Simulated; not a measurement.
# C: single points about a listed cell

How do energy, forces, pressure and gap of C change under moves of single atoms, further strains and shifts, swapped elements, distortions that keep the symmetry? Each case is one self-consistent run.

The COD entry's cell or inner coordinates are ideal or old and differ from later refinements, so a difference from it is no clean test against experiment.

Method: DFT PBE, scalar-relativistic, plane waves, PAW.

1 further run of the same task is left out (set aside as unsound or not needed).

## (1) The structure to begin with

It takes space group P6_3mc (No. 186, hexagonal). Conventional cell: a = 2.470 Å, b = 2.470 Å, c = 6.790 Å, α = 90.00°, β = 90.00°, γ = 120.00°. Around C (site symmetry 3m) lie 3 C at 1.43 Å.

As a file:

```
C
1.0
     2.47000    0.00000    0.00000
    -1.23500    2.13908    0.00000
     0.00000    0.00000    6.79000
C
4
Direct
  0.00000 0.00000 0.00000
  0.00000 0.00000 0.50000
  0.33333 0.66667 0.00500
  0.66667 0.33333 0.50500
```

The structure comes from the Crystallography Open Database.

## (2) One atom moved

What differs from the listed cell: atom 1 (C) moved by 0.15 Å.

File input.yaml:

```yaml
crystal:
  lattice:
    - [2.4699988104, 0.0, 0.0]
    - [-1.2349994052, 2.1390817171, 0.0]
    - [0.0, 0.0, 6.79]
  atoms:
    - { symbol: C, position: [0.0558234524, 0.0572582146, -0.0080486009] }
    - { symbol: C, position: [0.0, 0.0, 0.5] }
    - { symbol: C, position: [0.3333333333, 0.6666666667, 0.005] }
    - { symbol: C, position: [0.6666666667, 0.3333333333, 0.505] }
basis:
  ecutwfc: 420
kpoints:
  mp_grid: { grid: [18, 18, 6] }
hamiltonian:
  xc: pbe
scf:
  occupations: { method: gaussian, width: 0.1 }
output:
  forces: true
  stress: true
  eigenvalues: true
  populations: true
```

Launch:

```
dft run input.yaml --threads 1 --pin off --max-ram 1331MiB --backend cpu --events-out ev --progress --plain --runs-dir out
```

What it wrote (excerpt; [...] marks lines left out):

```text
Warning: RAYON_NUM_THREADS=1 ignored (pool sized by the plan → 1); use --threads N
[...]
Pseudopotentials: kind: paw
Pseudopotential: C, paw, valence charge 4, recommended cutoff 420 eV (normal), C.paw
Functional definition: PBE
[...]
Crystal: 4 atoms, lattice volume = 35.875 Å³
Basis set: ecut = 420 eV, 665 PW (Γ), exchange–correlation on 36×36×96 points (8 copies of the dense FFT grid, shifted against one another)
Bands: 12, of which v1, the nominal top of the filled ones, is band 8 counted from 1 (7 counted from 0)
Symmetry: 1 space group operations
Space group: P1 (ITA 1), of the structure as read, at distance tolerance 3.3e-5 Å
k-points: 976 of 1944 (time reversal used)
[...]
SCF iter   1: F=—  HF=-1003.130450 eV  |F-HF|=—  |Δ(HF+E_count)|=         —  Δρ=3.06e-3  dr2=2.28e-3  ethr=1.77e-3  ⟨swp⟩=5.7  Hψ=65381  notcnv=0
[...]
SCF iter   6: F=-1003.131593 eV  HF=-1003.131593 eV  |F-HF|=8.63e-9  |Δ(HF+E_count)|=   1.60e-7  Δρ=6.94e-6  dr2=2.73e-8  ethr=6.25e-10  ⟨swp⟩=3.7  Hψ=48947  notcnv=0
[...]
SCF converged after 6 iterations
Free energy (F): -1003.131593 eV
[...]
E sigma→0 (E₀):  -1003.131239 eV
Entropy (-TS):   -0.000708 eV (-0.177 meV/atom)
Fermi energy:    6.751765 eV
[...]
--- Forces (eV/Å), atoms counted from 1 ---
  atom   1  C     -2.46295099    -7.06574121     1.30688101
  atom   2  C     -0.00161244    -0.01677686     0.56498849
  atom   3  C      2.45905631     7.07081306    -1.28919008
  atom   4  C      0.00550647     0.01171530    -0.58260212
[...]
--- Stress (GPa, compression-positive) ---
       -2.513448      -2.661601       0.966876
       -2.661594      11.239573       2.801084
        0.966878       2.801086       2.530523
  P = ⅓ Tr σ = 3.7522 GPa (37.522 kbar)
--- Band table (eV; the first three rows and the last of 976) ---
  k-point 0: bands = ["-12.7987", "-12.5157", "-1.6478", "0.2123", "1.9565", "3.7553", "3.7558", "6.0857", "10.9250", "12.4971", "15.0859", "15.0867"]
[...]
--- Löwdin populations: 4 sites ---
  site symbol       q [e]
     0      C      3.9609
     1      C      3.9622
     2      C      3.9690
     3      C      3.9667
  spilling = 0.008831 (of n_electrons = 16.000000)
```

Run time: 52 s. Hardware: 1 thread of an Arm CPU, shared host; peak memory 0.72 GiB.

Site by site:

```csv
atom,Löwdin electrons
C1,3.96
C2,3.96
C3,3.97
C4,3.97
```

## (3) A distortion that keeps the symmetry

Against the listed cell: strain xx, yy, zz, yz, xz, xy = +3.6, +3.6, +5.1, +0.0, +0.0, +0.0 %; atoms moved by 0.10 Å root mean square, at most 0.10 Å.

File input.yaml:

```yaml
crystal:
  lattice:
    - [2.5598079671, 0.0, 0.0]
    - [-1.2799039836, 2.2168587283, 0.0]
    - [0.0, 0.0, 7.1387344]
  atoms:
    - { symbol: C, position: [0.0, 0.0, -0.0147275405] }
    - { symbol: C, position: [0.0, 0.0, 0.4852724595] }
    - { symbol: C, position: [0.3333333333, 0.6666666667, 0.0197275405] }
    - { symbol: C, position: [0.6666666667, 0.3333333333, 0.5197275405] }
basis:
  ecutwfc: 420
kpoints:
  mp_grid: { grid: [21, 21, 6] }
hamiltonian:
  xc: pbe
scf:
  occupations: { method: gaussian, width: 0.1 }
output:
  forces: true
  stress: true
  eigenvalues: true
```

Launch:

```
dft run input.yaml --threads 1 --pin off --max-ram 1331MiB --backend cpu --events-out ev --progress --plain --runs-dir out
```

What it wrote (excerpt; [...] marks lines left out):

```text
Warning: RAYON_NUM_THREADS=1 ignored (pool sized by the plan → 1); use --threads N
[...]
[... 3 set-up lines as earlier in the session ...]
[...]
Crystal: 4 atoms, lattice volume = 40.510 Å³
Basis set: ecut = 420 eV, 809 PW (Γ), exchange–correlation on 36×36×96 points (8 copies of the dense FFT grid, shifted against one another)
Bands: 12, of which v1, the nominal top of the filled ones, is band 8 counted from 1 (7 counted from 0)
Symmetry: 12 space group operations
Space group: P63mc (ITA 186), of the structure as read, at distance tolerance 3.4e-5 Å
k-points: 192 of 2646 (time reversal used)
[...]
SCF iter   1: F=—  HF=-1002.391657 eV  |F-HF|=—  |Δ(HF+E_count)|=         —  Δρ=3.68e-3  dr2=4.37e-3  ethr=1.77e-3  ⟨swp⟩=4.6  Hψ=12751  notcnv=0
[...]
SCF iter   7: F=-1002.391225 eV  HF=-1002.391225 eV  |F-HF|=5.69e-10  |Δ(HF+E_count)|=   2.28e-7  Δρ=4.35e-6  dr2=8.94e-9  ethr=6.25e-10  ⟨swp⟩=5.7  Hψ=10827  notcnv=0
[...]
SCF converged after 7 iterations
Free energy (F): -1002.391225 eV
[...]
E sigma→0 (E₀):  -1002.390927 eV
Entropy (-TS):   -0.000595 eV (-0.149 meV/atom)
Fermi energy:    5.356197 eV
[...]
--- Forces (eV/Å), atoms counted from 1 ---
  atom   1  C      0.00000000    -0.00000000     4.06306370
  atom   2  C      0.00000000     0.00000000     4.06306370
  atom   3  C      0.00000000     0.00000000    -4.06311096
  atom   4  C     -0.00000000    -0.00000000    -4.06311096
[...]
--- Stress (GPa, compression-positive) ---
      -34.698627      -0.000000       0.000000
       -0.000000     -34.698627      -0.000000
       -0.000000       0.000000      -6.305258
  P = ⅓ Tr σ = -25.2342 GPa (-252.342 kbar)
--- Band table (eV; the first three rows and the last of 192) ---
  k-point 0: bands = ["-13.0547", "-12.8505", "-2.0352", "-0.4162", "2.9000", "2.9000", "2.9150", "2.9150", "8.6571", "13.0905", "13.0905", "13.1297"]
[...]
```

Run time: 8.8 s. Hardware: 1 thread of an Arm CPU, shared host; peak memory 0.37 GiB.

## (4) Changing settings: ecutwfc 450 eV, mp_grid.grid [14, 14, 4], occupations.width 0.005

input.yaml, as its differences from that of step 3:

```diff
@@ -11,5 +11,5 @@
 basis:
-  ecutwfc: 420
+  ecutwfc: "450 eV"
 kpoints:
-  mp_grid: { grid: [21, 21, 6] }
+  mp_grid: { grid: [14, 14, 4] }
 hamiltonian:
@@ -17,6 +17,6 @@
 scf:
-  occupations: { method: gaussian, width: 0.1 }
+  occupations: { method: gaussian, width: 0.005 }
 output:
   forces: true
+  eigenvalues: true
   stress: true
-  eigenvalues: true
```

Launch:

```
dft run input.yaml --threads 1 --pin off --max-ram 1331MiB --backend cpu --events-out ev --progress --plain --runs-dir out
```

What it wrote (excerpt; [...] marks lines left out):

```text
Warning: RAYON_NUM_THREADS=1 ignored (pool sized by the plan → 1); use --threads N
[...]
[... 3 set-up lines as earlier in the session ...]
[...]
Crystal: 4 atoms, lattice volume = 40.510 Å³
Basis set: ecut = 450 eV, 895 PW (Γ), exchange–correlation on 36×36×100 points (8 copies of the dense FFT grid, shifted against one another)
Bands: 12, of which v1, the nominal top of the filled ones, is band 8 counted from 1 (7 counted from 0)
[... 2 set-up lines as earlier in the session ...]
k-points: 72 of 784 (time reversal used)
[...]
SCF iter   1: F=—  HF=-1002.401456 eV  |F-HF|=—  |Δ(HF+E_count)|=         —  Δρ=3.68e-3  dr2=4.59e-3  ethr=1.77e-3  ⟨swp⟩=5.6  Hψ=4996  notcnv=0
[...]
SCF iter   6: F=-1002.401252 eV  HF=-1002.401252 eV  |F-HF|=7.02e-9  |Δ(HF+E_count)|=   9.26e-8  Δρ=7.05e-6  dr2=1.45e-8  ethr=6.25e-10  ⟨swp⟩=5.6  Hψ=4050  notcnv=0
[...]
SCF converged after 6 iterations
Free energy (F): -1002.401252 eV
[...]
E sigma→0 (E₀):  -1002.401252 eV
Fermi energy:    5.403970 eV
[...]
--- Forces (eV/Å), atoms counted from 1 ---
  atom   1  C      0.00000000    -0.00000000     4.06289177
  atom   2  C      0.00000000     0.00000000     4.06289177
  atom   3  C      0.00000000     0.00000000    -4.06290006
  atom   4  C      0.00000000    -0.00000000    -4.06290006
[...]
--- Stress (GPa, compression-positive) ---
      -34.686881       0.000000      -0.000000
       -0.000000     -34.686881       0.000000
        0.000000      -0.000000      -6.313387
  P = ⅓ Tr σ = -25.2290 GPa (-252.290 kbar)
--- Band table (eV; the first three rows and the last of 72) ---
  k-point 0: bands = ["-13.0541", "-12.8499", "-2.0351", "-0.4158", "2.9000", "2.9000", "2.9139", "2.9139", "8.6569", "13.0893", "13.0893", "13.1298"]
[...]
```

It took 4 s on 1 thread of an Arm CPU, shared host; peak memory 0.3 GiB.

```csv
run,ending,energy change,pressure (GPa),gap (eV),force (eV/Å),cycles,time
step 3,converged,0,-25.2,0.00,4.06,7,8.8 s
variant,converged,-2.6 meV/atom (σ→0),-25.2,0.80,4.06,6,4 s
```

Changing the cutoff, k-point mesh and smearing moves the energy by -2.6 meV/atom (σ→0 values), and a gap of 0.80 eV opens on the mesh. More than one kind of setting changed, and this run alone doesn't tell their shares apart. A gap read on a mesh depends on which points the mesh holds, and a coarse mesh shifts the density too. Cost: 6 SCF cycles against 7, 4 s against 8.8 s.

## (5) A distortion that keeps the symmetry

The change: strain xx, yy, zz, yz, xz, xy = +5.2, +5.2, -3.8, +0.0, +0.0, +0.0 %; atoms moved by 0.15 Å root mean square, at most 0.15 Å.

File input.yaml:

```yaml
crystal:
  lattice:
    - [2.5984881485, 0.0, 0.0]
    - [-1.2992440743, 2.250356748, 0.0]
    - [0.0, 0.0, 6.5321158]
  atoms:
    - { symbol: C, position: [0.0, 0.0, 0.0220913108] }
    - { symbol: C, position: [0.0, 0.0, 0.5220913108] }
    - { symbol: C, position: [0.3333333333, 0.6666666667, -0.0170913108] }
    - { symbol: C, position: [0.6666666667, 0.3333333333, 0.4829086892] }
basis:
  ecutwfc: 420
kpoints:
  mp_grid: { grid: [21, 21, 6] }
hamiltonian:
  xc: pbe
scf:
  occupations: { method: gaussian, width: 0.1 }
output:
  forces: true
  stress: true
  eigenvalues: true
  populations: true
```

Launch:

```
dft run input.yaml --threads 1 --pin off --max-ram 1331MiB --backend cpu --events-out ev --progress --plain --runs-dir out
```

What it wrote (excerpt; [...] marks lines left out):

```text
Warning: RAYON_NUM_THREADS=1 ignored (pool sized by the plan → 1); use --threads N
[...]
[... 3 set-up lines as earlier in the session ...]
[...]
Crystal: 4 atoms, lattice volume = 38.197 Å³
Basis set: ecut = 420 eV, 771 PW (Γ), exchange–correlation on 36×36×90 points (8 copies of the dense FFT grid, shifted against one another)
Bands: 12, of which v1, the nominal top of the filled ones, is band 8 counted from 1 (7 counted from 0)
[... 2 set-up lines as earlier in the session ...]
k-points: 192 of 2646 (time reversal used)
[...]
SCF iter   1: F=—  HF=-1001.937552 eV  |F-HF|=—  |Δ(HF+E_count)|=         —  Δρ=4.10e-3  dr2=4.02e-3  ethr=1.77e-3  ⟨swp⟩=4.2  Hψ=12320  notcnv=0
[...]
SCF converged after 6 iterations
Free energy (F): -1001.937575 eV
[...]
E sigma→0 (E₀):  -1001.937286 eV
Entropy (-TS):   -0.000576 eV (-0.144 meV/atom)
Fermi energy:    5.925253 eV
[...]
--- Forces (eV/Å), atoms counted from 1 ---
  atom   1  C      0.00000000    -0.00000000    -4.12437684
  atom   2  C      0.00000000     0.00000000    -4.12437684
  atom   3  C     -0.00000000     0.00000000     4.12441026
  atom   4  C      0.00000000    -0.00000000     4.12441026
[...]
--- Stress (GPa, compression-positive) ---
      -49.593346      -0.000000       0.000000
       -0.000000     -49.593346       0.000000
        0.000000       0.000000      -4.305142
  P = ⅓ Tr σ = -34.4973 GPa (-344.973 kbar)
--- Band table (eV; the first three rows and the last of 192) ---
  k-point 0: bands = ["-12.1967", "-11.7815", "-1.5635", "1.0048", "3.5128", "3.5128", "3.5502", "3.5502", "9.6728", "13.3992", "13.3992", "13.4906"]
[...]
--- Löwdin populations: 4 sites ---
  site symbol       q [e]
     0      C      3.9657
     1      C      3.9657
     2      C      3.9765
     3      C      3.9765
  spilling = 0.007219 (of n_electrons = 16.000000)
```

Wall time 11 s (1 thread of an Arm CPU, shared host); peak memory 0.35 GiB.

By site:

```csv
atom,Löwdin electrons
C1,3.97
C2,3.97
C3,3.98
C4,3.98
```

## (6) Changed: basis.precision f64, occupations.method methfessel_paxton, occupations.width 0.15, eigensolver.kind davidson

input.yaml, as its differences from that of step 5:

```diff
@@ -12,2 +12,3 @@
   ecutwfc: 420
+  precision: f64
 kpoints:
@@ -17,7 +18,7 @@
 scf:
-  occupations: { method: gaussian, width: 0.1 }
+  occupations: { method: methfessel_paxton, width: 0.15 }
+  eigensolver: { kind: davidson }
 output:
   forces: true
+  eigenvalues: true
   stress: true
-  eigenvalues: true
-  populations: true
```

Launch:

```
dft run input.yaml --threads 1 --pin off --max-ram 1331MiB --backend cpu --events-out ev --progress --plain --runs-dir out
```

What it wrote (excerpt; [...] marks lines left out):

```text
Warning: RAYON_NUM_THREADS=1 ignored (pool sized by the plan → 1); use --threads N
[...]
[... 3 set-up lines as earlier in the session ...]
[...]
Crystal: 4 atoms, lattice volume = 38.197 Å³
Basis set: ecut = 420 eV, 771 PW (Γ), exchange–correlation on 36×36×90 points (8 copies of the dense FFT grid, shifted against one another)
Bands: 12, of which v1, the nominal top of the filled ones, is band 8 counted from 1 (7 counted from 0)
[... 2 set-up lines as earlier in the session ...]
k-points: 192 of 2646 (time reversal used)
[...]
SCF iter   1: F=—  HF=-1001.937166 eV  |F-HF|=—  |Δ(HF+E_count)|=         —  Δρ=4.05e-3  dr2=4.01e-3  ethr=1.77e-3  ⟨swp⟩=7.4  Hψ=11273  notcnv=0
[...]
E sigma→0 (E₀):  -1001.937336 eV
Entropy (-TS):   -0.000269 eV (-0.067 meV/atom)
Fermi energy:    5.920943 eV
Step filling:    the computed levels leave a gap of 0.0000 eV = 0.0 smearing widths at the electron count; against every level under it full and every level over it empty, smearing changes F+E_penalty+E_count by -0.272 meV and its σ→0 estimate by -0.205 meV
[...]
--- Forces (eV/Å), atoms counted from 1 ---
  atom   1  C      0.00000000    -0.00000000    -4.12443565
  atom   2  C     -0.00000000     0.00000000    -4.12443565
  atom   3  C      0.00000000     0.00000000     4.12446869
  atom   4  C     -0.00000000    -0.00000000     4.12446869
[...]
--- Stress (GPa, compression-positive) ---
      -49.594735      -0.000000       0.000000
       -0.000000     -49.594735       0.000000
        0.000000       0.000000      -4.303157
  P = ⅓ Tr σ = -34.4975 GPa (-344.975 kbar)
--- Band table (eV; the first three rows and the last of 192) ---
  k-point 0: bands = ["-12.1968", "-11.7816", "-1.5636", "1.0047", "3.5127", "3.5127", "3.5501", "3.5501", "9.6726", "13.3991", "13.3991", "13.4905"]
[...]
```

Run time: 13 s. Hardware: 1 thread of an Arm CPU, shared host; peak memory 0.31 GiB.

```csv
run,ending,energy change,pressure (GPa),gap (eV),force (eV/Å),cycles,time
step 5,converged,0,-34.5,0.00,4.12,6,11 s
variant,converged,0.0 meV/atom (σ→0),-34.5,0.00,4.12,5,13 s
```

Changing the arithmetic precision, smearing and solver hardly moves the energy: 0.0 meV/atom. Cost: 5 SCF cycles against 6.

[end of part 1 of 2]
